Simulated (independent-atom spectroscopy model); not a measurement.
# Ca3LaSi8: what X-rays and electrons would show

Ahead of a measurement on Ca3LaSi8, estimate its core-loss edges and its X-ray refractive index.

Program: independent-atom spectroscopy model, version 2. Model: independent atoms, textbook formulas over atomic cross sections; no chemical shifts or fine structure; level and line energies, yields and scattering factors come from tables. All values are calculated, but those marked as tabulated.

## 1. Composition and density

```
formula          : Ca3LaSi8
density          : 3.197 g/cm³ (from a DFT-relaxed cell)
molar mass       : 483.82 g/mol
atoms per volume : 47.8 per nm³
```

| element | atoms (%) | mass (%) |
| --- | --- | --- |
| Ca | 25.0 | 24.9 |
| La | 8.3 | 28.7 |
| Si | 66.7 | 46.4 |

## 2. Energy-loss signals

Model: core-loss signal of a thin specimen = atoms x partial cross section (first Born, Dirac-Hartree-Slater continuum), each subshell from its own tabulated edge; single scattering, no white lines; K, p, d and f edges from 35 to 3200 eV, the lower partner alone where a pair is split widely.

Settings:

```json
{
  "elements": ["Ca", "La", "Si"],
  "counts": [3, 1, 8],
  "density": 3.197,
  "beam_energy": 100,
  "collection_angle": 20,
  "window": 50
}
```

Units: density in g/cm³, beam_energy in keV, collection_angle in mrad, window in eV.

## 3. X-ray refractive index

Model: refractive index n = 1 - delta + i beta from Henke atomic scattering factors, independent atoms (rough under about 100 eV); 1/e length of the intensity, critical angle sqrt(2 delta) where beta is under 0.3 delta.

Settings:

```json
{
  "elements": ["Ca", "La", "Si"],
  "counts": [3, 1, 8],
  "density": 3.197,
  "photon_energy": [91.84, 292.0, 392.4, 451.0, 1253.6, 2293.2, 2984.3, 17479.3, 22162.9]
}
```

Units: density in g/cm³, photon_energy in eV.

Q: Predict the outcome of this session. Wanted: strongest loss edge.

The runs gave:

| quantity | value |
| --- | --- |
| strongest loss edge | Si L23, 99.20 eV |
| δ, β at 22163 eV | 1.28e-06, 1.49e-08 |
| 1/e length at 22163 eV | 299 μm |
| critical angle there | 0.0917° |

In the loss spectrum the strongest is Si L23 at 99.20 eV; Si gives 91 % of the summed signal with 67 % of the atoms. Si L23 and La N45 lie only 3.3 eV apart and may overlap. The 1/e length at 22163 eV is 1000 times that at 91.84 eV. Independent atoms give no chemical shifts, near-edge structure or detector effects.
